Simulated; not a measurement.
**TaO3: scans of the energy surface**

Aim: for TaO3, compute the harmonic modes and freeze in mode 4 at growing amplitude.

Method: DFT r2SCAN, scalar-relativistic, plane waves, PAW.

1 further run of the same task is left out (set aside as unsound or not needed). Runs told in other sessions of the task aren't counted.

## (1) Starting point

It takes space group Pm-3m (No. 221, cubic). The conventional cell has a = 3.928 Å, b = 3.928 Å, c = 3.928 Å, α = 90.00°, β = 90.00°, γ = 90.00°. Around Ta (site symmetry m-3m) lie 6 O at 1.96 Å. O (site symmetry 4/mmm) is surrounded by 2 Ta at 1.96 Å.

Structure file:

```cif
data_structure
_symmetry_space_group_name_H-M 'Pm-3m'
_symmetry_Int_Tables_number 221
_cell_length_a 3.9276
_cell_length_b 3.9276
_cell_length_c 3.9276
_cell_angle_alpha 90.000
_cell_angle_beta 90.000
_cell_angle_gamma 90.000
_cell_volume 60.59
loop_
_atom_site_label
_atom_site_type_symbol
_atom_site_symmetry_multiplicity
_atom_site_Wyckoff_symbol
_atom_site_fract_x
_atom_site_fract_y
_atom_site_fract_z
_atom_site_occupancy
Ta1 Ta 1 b 0.50000 0.50000 0.50000 1
O1 O 3 c 0.00000 0.50000 0.50000 1
```

It goes back to an entry of the Materials Project, which need not be the stable form.

It is the result of an earlier relaxation at this level (volume 15.15 Å³/atom; gap on the mesh: none (metal), site moments up to 0.3 μB).

## (2) Zero of energy

Reference values: F = -11651.8677 eV; pressure -0.06 GPa; largest force 0.000 eV/Å; gap on the mesh none (metal). It was computed beforehand with the settings of the runs below.

## (3) Normal modes

Contents of input.yaml:

```yaml
crystal:
  lattice:
    - [3.9276404781, 0.0, 0.0]
    - [0.0, 3.9276404781, 0.0]
    - [0.0, 0.0, 3.9276404781]
  atoms:
    - { symbol: Ta, position: [0.5, 0.5, 0.5] }
    - { symbol: O, position: [0.0, 0.5, 0.5], spin: 0.38 }
    - { symbol: O, position: [0.5, 0.5, 0.0], spin: 0.38 }
    - { symbol: O, position: [0.5, 0.0, 0.5], spin: 0.38 }
basis:
  ecutwfc: 500
kpoints:
  mp_grid: { grid: [12, 12, 12] }
hamiltonian:
  xc: r2scan
scf:
  occupations: { method: gaussian, width: 0.15 }
output:
  eigenvalues: true
  populations: true
magnetization:
  spin_polarized: true
phonons:
  method: fd
  supercell: [1, 1, 1]
  amplitude: 0.02
  eigenvectors: true
  dielectric: false
```

Run with:

```bash
> dft run input.yaml --threads 2 --pin off --max-ram 5120MiB --backend cpu --events-out ev --progress --plain --runs-dir out
```

The log of the run (excerpt; [...] marks lines left out):

```text
Warning: RAYON_NUM_THREADS=2 ignored (pool sized by the plan → 2); use --threads N
[...]
Pseudopotentials: kind: paw
Pseudopotential: Ta, paw, valence charge 13, recommended cutoff 500 eV (meta_gga), Ta.paw
Pseudopotential: O, paw, valence charge 6, recommended cutoff 500 eV (meta_gga), O.paw
Functional definition: r2SCAN
[...]
Crystal: 4 atoms, lattice volume = 60.589 Å³
Basis set: ecut = 500 eV, 1551 PW (Γ), exchange–correlation on 150×150×150 points (125 copies of the dense FFT grid, shifted against one another)
Bands: 21, of which v1, the nominal top of the filled ones, is band 16 counted from 1 (15 counted from 0)
Symmetry: 48 space group operations
Space group: Pm-3m (ITA 221), of the structure as read, at distance tolerance 3.9e-5 Å
Magnetic group: BNS 221.92 (UNI 1594), of the structure as read, at distance tolerance 3.9e-5 Å
k-points: 84 of 1728
[...]
Starting moments: Σ|m| = 1.14 μB on 3 of 4 sites
[...]
Stability of the state it starts from, as read at its close in the collinear treatment: not read, because the mixer in use, unlike msr1, does not test its closes by its own steps (another_mixer); its run was given moments
Starting moments: Σ|m| = 1.14 μB on 3 of 4 sites; this step starts from the density that it was given
[...]
E sigma→0 (E₀):  -11651.859927 eV
Entropy (-TS):   -0.015524 eV (-3.881 meV/atom)
Fermi energy:    4.034132 eV
[...]
--- Forces (eV/Å), atoms counted from 1 ---
  atom   1  Ta     0.00000000     0.00000000    -0.00000000
  atom   2  O      0.00000000     0.00000000    -0.00000000
  atom   3  O      0.00000000     0.00000000    -0.00000000
  atom   4  O      0.00000000    -0.00000000     0.00000000
[...]
--- Band table (eV; the first three rows and the last of 168) ---
  k-point 0 ↑: bands = ["-64.8414", "-30.6713", "-30.6713", "-30.6713", "-14.9182", "-14.2899", "-14.2899", "1.3329", "1.3329", "1.3329", "2.6827", "2.6827", "2.6827", "3.0505", "3.0505", "3.0505", "7.4672", "7.4672", "7.4672", "11.2008", "11.9311"]
[...]
--- Phonons: 2 displaced members + reference (amplitude 0.02 Å, Σ member SCF iterations 18) ---
  symmetry images taken by strict's conditions (phonons.symmetry_images: auto; settled by no image being taken that strict refuses)
  ASR residual: 2.253e-2 → 0.000e0 eV/Å²; symmetrization residual: 1.544e-2 eV/Å²
  largest component of a force at the reference: 2.0e-29 eV/Å
  ASR residual per site (eV/Å²): 2.25e-2 1.87e-2 1.87e-2 1.87e-2
  Γ frequencies (cm⁻¹): 0.00 0.00 0.00 151.22 151.22 151.22 200.20 200.20 200.20 545.90 545.90 545.90
  density of states and harmonic sums: on the 16×16×16 q-mesh, interpolated from the force constants of a 1×1×1 supercell (no non-analytic term)
  largest difference from the sums on the solved wave vectors: F 5.07e-1 eV, S 7.66e-4 and C_V 2.58e-4 eV/K
[...]
--- Löwdin populations: 4 sites ---
  site symbol       q [e]    m [muB]
     0     Ta     11.1300    -0.1914
     1      O      6.5799     0.4010
     2      O      6.5799     0.4010
     3      O      6.5799     0.4010
  spilling = 0.004204 (of n_electrons = 31.000000)
```

Wall time 3 min (2 threads of AMD EPYC 7R43 (Zen 3), shared host); peak memory 1.9 GiB.

The modes, lowest first (cm⁻¹, without the LO–TO term): 1: 0, 2: 0, 3: 0, 4: 151, 5: 151, 6: 151, 7: 200, 8: 200, 9: 200, 10: 546, 11: 546, 12: 546. Three modes near zero are the rigid translations.

## (4) The scan: freezing in a mode

Mode 4 of the phonon run on this cell, counted from the lowest, is frozen in: each atom moves by x times its row below, so x is the largest displacement.

```
atom      ux     uy     uz
 Ta1  -0.223  0.000  0.000
  O2   0.517  0.000  0.000
  O3   1.000  0.000  0.000
  O4   1.000  0.000  0.000
```

## (5) x = -0.300 Å

Contents of input.yaml:

```yaml
crystal:
  lattice:
    - [3.9276404781, 0.0, 0.0]
    - [0.0, 3.9276404781, 0.0]
    - [0.0, 0.0, 3.9276404781]
  atoms:
    - { symbol: Ta, position: [0.5170002499, 0.5, 0.5] }
    - { symbol: O, position: [-0.0395084932, 0.5, 0.5], spin: 0.38 }
    - { symbol: O, position: [0.4236182635, 0.5, 0.0], spin: 0.38 }
    - { symbol: O, position: [0.4236182635, 0.0, 0.5], spin: 0.38 }
basis:
  ecutwfc: 500
kpoints:
  mp_grid: { grid: [12, 12, 12] }
hamiltonian:
  xc: r2scan
scf:
  occupations: { method: gaussian, width: 0.15 }
output:
  forces: true
  stress: true
  eigenvalues: true
  populations: true
magnetization:
  spin_polarized: true
```

Run with:

```bash
> dft run input.yaml --threads 2 --pin off --max-ram 5120MiB --backend cpu --events-out ev --progress --plain --runs-dir out
```

The log of the run (excerpt; [...] marks lines left out):

```text
Warning: RAYON_NUM_THREADS=2 ignored (pool sized by the plan → 2); use --threads N
[...]
[... 4 set-up lines as earlier in the session ...]
[...]
Crystal: 4 atoms, lattice volume = 60.589 Å³
Basis set: ecut = 500 eV, 1551 PW (Γ), exchange–correlation on 120×120×120 points (64 copies of the dense FFT grid, shifted against one another)
Bands: 21, of which v1, the nominal top of the filled ones, is band 16 counted from 1 (15 counted from 0)
Symmetry: 8 space group operations
Space group: P4mm (ITA 99), of the structure as read, at distance tolerance 3.9e-5 Å
Magnetic group: BNS 99.163 (UNI 823), of the structure as read, at distance tolerance 3.9e-5 Å
k-points: 196 of 1728 (time reversal used)
[...]
Fermi energy:    4.000143 eV
[...]
--- Forces (eV/Å), atoms counted from 1 ---
  atom   1  Ta    -3.95700226    -0.00000000     0.00000000
  atom   2  O      2.43852815     0.00000000     0.00000000
  atom   3  O      0.75921062     0.00000000     0.00000000
  atom   4  O      0.75921062    -0.00000000     0.00000000
[...]
--- Stress (GPa, compression-positive) ---
       14.642327       0.000000       0.000000
        0.000000      -4.123238       0.000000
        0.000000       0.000000      -4.123238
  P = ⅓ Tr σ = 2.1320 GPa (21.320 kbar)
--- Band table (eV; the first three rows and the last of 392) ---
  k-point 0 ↑: bands = ["-64.5711", "-30.6798", "-30.4158", "-30.4158", "-14.8584", "-14.1959", "-13.8212", "1.0155", "1.0155", "1.5335", "2.2203", "2.2203", "2.4894", "2.6762", "2.6762", "2.9211", "7.6482", "9.3853", "9.3853", "10.7504", "12.0322"]
[...]
--- Löwdin populations: 4 sites ---
  site symbol       q [e]    m [muB]
     0     Ta     11.1694    -0.1733
     1      O      6.5628     0.2018
     2      O      6.5659     0.4907
     3      O      6.5659     0.4907
  spilling = 0.004383 (of n_electrons = 31.000000)
```

Wall time 96 s (2 threads of AMD EPYC 7R43 (Zen 3), shared host); peak memory 0.93 GiB.

By site:

```csv
atom,moment in the atom's sphere (μB),Löwdin electrons
Ta1,-0.04,11.17
O2,0.17,6.56
O3,0.43,6.57
O4,0.43,6.57
```

## (6) At x = 0.225 Å

Contents of input.yaml:

```yaml
crystal:
  lattice:
    - [3.9276404781, 0.0, 0.0]
    - [0.0, 3.9276404781, 0.0]
    - [0.0, 0.0, 3.9276404781]
  atoms:
    - { symbol: Ta, position: [0.4872498125, 0.5, 0.5] }
    - { symbol: O, position: [0.0296313699, 0.5, 0.5], spin: 0.38 }
    - { symbol: O, position: [0.5572863024, 0.5, 0.0], spin: 0.38 }
    - { symbol: O, position: [0.5572863024, 0.0, 0.5], spin: 0.38 }
basis:
  ecutwfc: 500
kpoints:
  mp_grid: { grid: [12, 12, 12] }
hamiltonian:
  xc: r2scan
scf:
  occupations: { method: gaussian, width: 0.15 }
output:
  forces: true
  stress: true
  eigenvalues: true
  populations: true
magnetization:
  spin_polarized: true
```

Run with:

```bash
> dft run input.yaml --threads 2 --pin off --max-ram 5120MiB --backend cpu --events-out ev --progress --plain --runs-dir out
```

The log of the run (excerpt; [...] marks lines left out):

```text
Warning: RAYON_NUM_THREADS=2 ignored (pool sized by the plan → 2); use --threads N
[...]
[... 4 set-up lines as earlier in the session ...]
[...]
Crystal: 4 atoms, lattice volume = 60.589 Å³
Basis set: ecut = 500 eV, 1551 PW (Γ), exchange–correlation on 120×120×120 points (64 copies of the dense FFT grid, shifted against one another)
Bands: 21, of which v1, the nominal top of the filled ones, is band 16 counted from 1 (15 counted from 0)
[... 2 set-up lines as earlier in the session ...]
Magnetic group: BNS 99.163 (UNI 823), of the structure as read, at distance tolerance 3.9e-5 Å
k-points: 196 of 1728 (time reversal used)
[...]
Fermi energy:    3.988288 eV
[...]
--- Forces (eV/Å), atoms counted from 1 ---
  atom   1  Ta     2.23363652     0.00000000     0.00000000
  atom   2  O     -1.21526905     0.00000000     0.00000000
  atom   3  O     -0.50920917     0.00000000     0.00000000
  atom   4  O     -0.50920917     0.00000000     0.00000000
[...]
--- Stress (GPa, compression-positive) ---
        8.070947       0.000000       0.000000
        0.000000      -2.919012       0.000000
        0.000000       0.000000      -2.919012
  P = ⅓ Tr σ = 0.7443 GPa (7.443 kbar)
--- Band table (eV; the first three rows and the last of 392) ---
  k-point 0 ↑: bands = ["-64.6913", "-30.6713", "-30.5291", "-30.5291", "-14.8810", "-14.2262", "-14.0557", "1.1867", "1.1867", "1.4363", "2.3666", "2.3666", "2.5322", "2.7739", "2.7739", "2.9091", "7.5706", "8.6571", "8.6571", "10.9591", "12.0203"]
[...]
--- Löwdin populations: 4 sites ---
  site symbol       q [e]    m [muB]
     0     Ta     11.1539    -0.1808
     1      O      6.5677     0.2921
     2      O      6.5726     0.4498
     3      O      6.5726     0.4498
  spilling = 0.004295 (of n_electrons = 31.000000)
```

It took 75 s on 2 threads of AMD EPYC 7R43 (Zen 3), shared host; peak memory 0.93 GiB.

(Part 1 of 2 ends here.)
